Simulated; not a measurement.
# Na2C2N: from a guess to a relaxed structure

Aim: relax a trial structure of Na2C2N and see where it ends.

Method: DFT PBE, scalar-relativistic, plane waves, PAW.

2 further runs of the same task are left out: 1 that didn't finish, 1 set aside as unsound or not needed.

## 1. The structure to begin with

Symmetry: Immm, No. 71, orthorhombic system. Conventional cell: a = 3.391 Å, b = 4.883 Å, c = 7.611 Å, α = 90.00°, β = 90.00°, γ = 90.00°. Na (site symmetry mm2) is surrounded by 6 C at 2.49 to 2.69 Å and 4 N at 2.84 to 2.88 Å. C (site symmetry m2m) has 1 C at 2.01 Å and 2 N at 2.22 Å and 6 Na at 2.49 to 2.69 Å as nearest neighbours. N (site symmetry mmm) is surrounded by 4 C at 2.22 Å and 8 Na at 2.84 to 2.88 Å.

Coordinates:

```xyz
5
Lattice="-1.6957 2.4417 3.8053 1.6957 -2.4417 3.8053 1.6957 2.4417 -3.8053" Properties=species:S:1:pos:R:3 pbc="T T T"
Na    0.0000    2.4417    1.5270
Na    1.6957    0.0000    2.2783
C     0.0000    1.0031    3.8053
C     1.6957    1.4386    0.0000
N     0.0000    0.0000    0.0000
```

A structure generator made this guess: species swapped into a database cell of CoB2Mo2 (Immm, No. 71), with N on the Co sites, C on the B sites and Na on the Mo sites. Lengths come from tabulated atomic sizes and are only a guess.

## 2. The guess as it stands, on a coarse mesh

input.yaml

```yaml
crystal:
  lattice:
    - [-1.69567086, 2.44167465, 3.80525022]
    - [1.69567086, -2.44167465, 3.80525022]
    - [1.69567086, 2.44167465, -3.80525022]
  atoms:
    - { symbol: Na, position: [0.70064329, 0.20064329, 0.5] }
    - { symbol: Na, position: [0.29935671, 0.79935671, 0.5] }
    - { symbol: C, position: [0.70540571, 0.5, 0.20540571] }
    - { symbol: C, position: [0.29459429, 0.5, 0.79459429] }
    - { symbol: "N", position: [0.0, 0.0, 0.0] }
basis:
  ecutwfc: 420
kpoints:
  mp_grid: { grid: [6, 6, 6] }
hamiltonian:
  xc: pbe
scf:
  occupations: { method: gaussian, width: 0.1 }
  lower_state_search: "off"
output:
  forces: true
  stress: true
  eigenvalues: true
```

On the command line:

```console
> dft run input.yaml --threads 1 --pin off --max-ram 2560MiB --backend cpu --events-out ev --progress --plain --runs-dir out
```

Standard output, cut to the lines that bear on the results:

```text
[...]
SCF converged after 8 iterations
Free energy (F): -3848.784832 eV
[...]
E sigma→0 (E₀):  -3848.779443 eV
Entropy (-TS):   -0.010778 eV (-2.156 meV/atom)
Fermi energy:    5.027284 eV
[...]
--- Forces (eV/Å), atoms counted from 1 ---
  atom   1  Na    -0.00000000    -0.00000000     0.81634664
  atom   2  Na     0.00000000     0.00000000    -0.81634664
  atom   3  C     -0.00000000    -2.63558380     0.00000000
  atom   4  C      0.00000000     2.63558380     0.00000000
  atom   5  N      0.00000000     0.00000000     0.00000000
[...]
--- Stress (GPa, compression-positive) ---
       -5.625341       0.000000       0.000000
        0.000000     -26.842810      -0.000000
        0.000000      -0.000000       5.184608
  P = ⅓ Tr σ = -9.0945 GPa (-90.945 kbar)
--- Band table (eV; the first three rows and the last of 46) ---
  k-point 0: bands = ["-46.0036", "-45.9806", "-18.0334", "-17.9413", "-17.9200", "-17.8892", "-17.8807", "-17.8737", "-8.9767", "-4.4888", "-2.5972", "2.3609", "2.6188", "3.7828", "4.7475", "5.1036", "5.4341", "6.7201", "7.3405", "8.6291", "11.0961"]
[...]
```

It took 5.6 s on 1 thread of Arm Neoverse N1, shared host; peak memory 0.35 GiB.

From the probe: pressure -9.1 GPa, largest force 2.64 eV/Å, gap on this mesh none (metal). A guess like this is first relaxed loosely on the coarse mesh.

## 3. Spin check on a coarse mesh

Edit input.yaml of step 2 so:

```diff
@@ -8,5 +8,5 @@
     - { symbol: Na, position: [0.29935671, 0.79935671, 0.5] }
-    - { symbol: C, position: [0.70540571, 0.5, 0.20540571] }
-    - { symbol: C, position: [0.29459429, 0.5, 0.79459429] }
-    - { symbol: "N", position: [0.0, 0.0, 0.0] }
+    - { symbol: C, position: [0.70540571, 0.5, 0.20540571], spin: 1.0 }
+    - { symbol: C, position: [0.29459429, 0.5, 0.79459429], spin: 1.0 }
+    - { symbol: "N", position: [0.0, 0.0, 0.0], spin: 1.0 }
 basis:
@@ -24 +24,4 @@
   eigenvalues: true
+  populations: true
+magnetization:
+  spin_polarized: true
```

On the command line:

```console
> dft run input.yaml --threads 1 --pin off --max-ram 2560MiB --backend cpu --events-out ev --progress --plain --runs-dir out
```

Standard output, cut to the lines that bear on the results:

```text
[...]
SCF converged after 18 iterations
Magnetization: -0.0000 μB (15.5000 up, 15.5000 down)
Absolute magnetization: 0.0000 μB (∫|ρ↑−ρ↓|, with the PAW one-centre terms)
Spin contamination: 0.0000 ħ² per cell (⟨S²⟩ above its minimum at these occupations)
[...]
        0.000000     -26.842817      -0.000000
        0.000000      -0.000000       5.184572
  P = ⅓ Tr σ = -9.0946 GPa (-90.946 kbar)
--- Band table (eV; the first three rows and the last of 92) ---
[... band rows left out ...]
[...]
--- Löwdin populations: 5 sites ---
  site symbol       q [e]    m [muB]
     0     Na      8.2666     0.0000
     1     Na      8.2666     0.0000
     2      C      4.4553    -0.0000
     3      C      4.4553    -0.0000
     4      N      5.4802    -0.0000
  spilling = 0.002456 (of n_electrons = 31.000000)
```

Run time: 23 s. Hardware: 1 thread of Arm Neoverse N1, shared host; peak memory 0.39 GiB.

By site:

| atom | Löwdin electrons |
| --- | --- |
| Na1 | 8.27 |
| Na2 | 8.27 |
| C3 | 4.46 |
| C4 | 4.46 |
| N5 | 5.48 |

The same cell is solved with trial moments on C and N. The largest site moment that stays is 0.00 μB and the cell's total 0.00 μB. The workflow keeps spin only above 0.25 μB on a site, so the next run goes without spin.

[end of part 1 of 3]
